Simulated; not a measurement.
# BaNa2NiP2O8 (P-3m1): from the first guess to the electronic structure

Task: find the zero-pressure cell of BaNa2NiP2O8 (P-3m1) and describe its electrons.

Computed with an electronic-structure code (DFT PBE, scalar-relativistic, plane waves, PAW, unless a step's input says otherwise).

## 1. The structure to begin with

Symmetry: P-3m1, No. 164, trigonal system. The conventional cell has a = 5.281 Å, b = 5.281 Å, c = 6.959 Å, α = 90.00°, β = 90.00°, γ = 120.00°. Na (site symmetry 3m) is surrounded by 7 O at 2.40 to 2.64 Å. Around Ba (site symmetry -3m) lie 12 O at 2.76 to 3.05 Å. Ni (site symmetry -3m) has 6 O at 2.04 Å in its first shell of neighbours. P (site symmetry 3m) is surrounded by 4 O at 1.52 to 1.53 Å. Around O (site symmetry 3m) lie 1 P at 1.52 Å. Around O (site symmetry m) lie 1 P at 1.53 Å and 1 Ni at 2.04 Å.

As a file:

```xyz
14
Lattice="5.2806 0.0000 0.0000 -2.6403 4.5731 0.0000 0.0000 0.0000 6.9591" Properties=species:S:1:pos:R:3 pbc="T T T"
Na    0.0000    3.0488    1.2591
Na    2.6403    1.5244    5.7000
Ba    0.0000    0.0000    3.4796
Ni    0.0000    0.0000    0.0000
P     0.0000    3.0488    5.1721
P     2.6403    1.5244    1.7870
O     0.0000    3.0488    3.6561
O     2.6403    1.5244    3.3030
O     2.6403    2.9536    1.2435
O     3.8781    0.8098    1.2435
O     1.4025    0.8098    1.2435
O     0.0000    1.6195    5.7156
O    -1.2378    3.7634    5.7156
O     1.2378    3.7634    5.7156
```

Starting moments: Ni 2.00 μB.

## 2. Full relaxation

input.yaml

```yaml
crystal:
  lattice:
    - [5.2806, 0.0, 0.0]
    - [-2.6403, 4.57313375, 0.0]
    - [0.0, 0.0, 6.9591]
  atoms:
    - { symbol: Na, position: [0.33333333, 0.66666667, 0.180922] }
    - { symbol: Na, position: [0.66666667, 0.33333333, 0.819078] }
    - { symbol: Ba, position: [0.0, 0.0, 0.5] }
    - { symbol: Ni, position: [0.0, 0.0, 0.0], spin: 2.0 }
    - { symbol: P, position: [0.33333333, 0.66666667, 0.743207] }
    - { symbol: P, position: [0.66666667, 0.33333333, 0.256793] }
    - { symbol: O, position: [0.33333333, 0.66666667, 0.525363] }
    - { symbol: O, position: [0.66666667, 0.33333333, 0.474637] }
    - { symbol: O, position: [0.8229305, 0.645861, 0.178685] }
    - { symbol: O, position: [0.8229305, 0.1770695, 0.178685] }
    - { symbol: O, position: [0.354139, 0.1770695, 0.178685] }
    - { symbol: O, position: [0.1770695, 0.354139, 0.821315] }
    - { symbol: O, position: [0.1770695, 0.8229305, 0.821315] }
    - { symbol: O, position: [0.645861, 0.8229305, 0.821315] }
basis:
  ecutwfc: 420
  ecutrho_ratio: 4
kpoints:
  mp_grid: { grid: [6, 6, 4] }
hamiltonian:
  xc: pbe
scf:
  occupations: { method: gaussian, width: 0.05 }
output:
  forces: true
  stress: true
  eigenvalues: true
  populations: true
magnetization:
  spin_polarized: true
relax:
  f_tol: 0.01
  max_steps: 60
  cell: { stress_tol: 0.04 }
```

The run is started by

```
$ dft run input.yaml --threads 4 --pin off --max-ram 10240MiB --backend cpu --events-out ev --progress --plain --runs-dir out
```

The runs that follow: The electronic structure.

What does the calculation give? Wanted: space group; conventional cell; volume; pressure; gap; spin moments in spheres.

**Answer**, as computed:

| quantity | value |
| --- | --- |
| space group | P-3m1 (No. 164) |
| conventional cell | a = 5.370 Å, b = 5.370 Å, c = 7.057 Å, α = 90.00°, β = 90.00°, γ = 120.00° |
| volume | 12.589 Å³/atom |
| pressure | 0.02 GPa |
| gap | 1.44 eV on the path, direct |
| spin moments in spheres | Ni 1.65 μB |

In words: From the first run shown, the volume went from 12.00 to 12.59 Å³/atom (+4.9 %) in one relaxation, where the pressure is zero within 0.02 GPa. Only this one magnetic order is considered here. It has a direct gap of 1.44 eV on the path (valence top at L, conduction bottom at M); the top 0.3 eV of the valence band is led by Ni 3d (74 % of the projected weight, then O 2p with 25 %), the lowest 0.3 eV of the conduction band by Ni 3d (81 % of the projected weight). A measured lattice constant a of BaNa2NiP2O8 is 5.2806 Å (100 K; “Bose-Einstein condensation of a two-magnon bound state in a spin-one triangular lattice”, 2023, arxiv:2306.09695); the calculated 5.370 Å misses it by +1.7 %. The calculation is for 0 K without zero-point motion. Against the measured lattice constant c of BaNa2NiP2O8, 6.9591 Å (100 K; “Bose-Einstein condensation of a two-magnon bound state in a spin-one triangular lattice”, 2023, arxiv:2306.09695), the calculated 7.057 Å is off by +1.4 %.

These are semilocal Kohn-Sham gaps, which aren't the measured quantity. Such gaps usually fall short of the measured ones.

**Sources of the measured values.**

Single-crystal X-ray diffraction at 100 K on flux-grown material gives a = 5.2806 ± 0.0004 Å and c = 6.9591 ± 0.0005 Å [1]. The refinement favours P-3m1 over the previously reported P-3, which gave higher R-factors [1]. Thermal expansion and zero-point motion generally make a measured cell slightly larger than a static one.

Specific heat in zero field, with the lattice part estimated from the nonmagnetic Mg analogue, has a sharp peak at 0.43 K, marking the onset of long-range magnetic order [1].

Magnetization at 2 K, above that transition, reaches about 2.31 μB per Ni at 7 T for field along c and 2.23 μB in the ab plane [1]. Saturation needs a smaller field along c, from which the source concludes that the anisotropy is easy-axis [1].

Neutron diffraction on co-aligned crystals at 0.08 K shows collinear up-up-down order within the layers, with propagation vector (1/3, 1/3, 0.293) and a moment amplitude of 1.40 ± 0.01 μB [1]. The order is incommensurate along c, so this is the amplitude of a modulation, not a uniform site moment; quantum fluctuations and finite temperature can both reduce it.

Inelastic neutron scattering at 0.06 K, in the polarized state with field along c, gives a nearest-neighbour transverse exchange J ≈ 0.032 ± 0.001 meV (antiferromagnetic), from a fit of the one-magnon dispersion to a spin-1 XXZ model [1]. The dispersion formula used corresponds to counting each bond once.

Sources

[1] "Bose-Einstein condensation of a two-magnon bound state in a spin-one triangular lattice" (2023, arXiv:2306.09695)

“Bose-Einstein condensation of a two-magnon bound state in a spin-one triangular lattice”, 2023, arxiv:2306.09695 reports, for a bulk crystal of BaNa2NiP2O8 at 100 K: lattice constant a 5.2806 ± 0.0004 Å; lattice constant c 6.9591 ± 0.0005 Å.

Of two timed runs behind this (inputs of 14 atoms), the shorter took 42 s of wall time and the longer 97 s, on 4 threads of AMD EPYC 7R13 (Zen 3). Of these: PBE cell relaxation, 97 s. The hosts were shared, and the program was a development build.
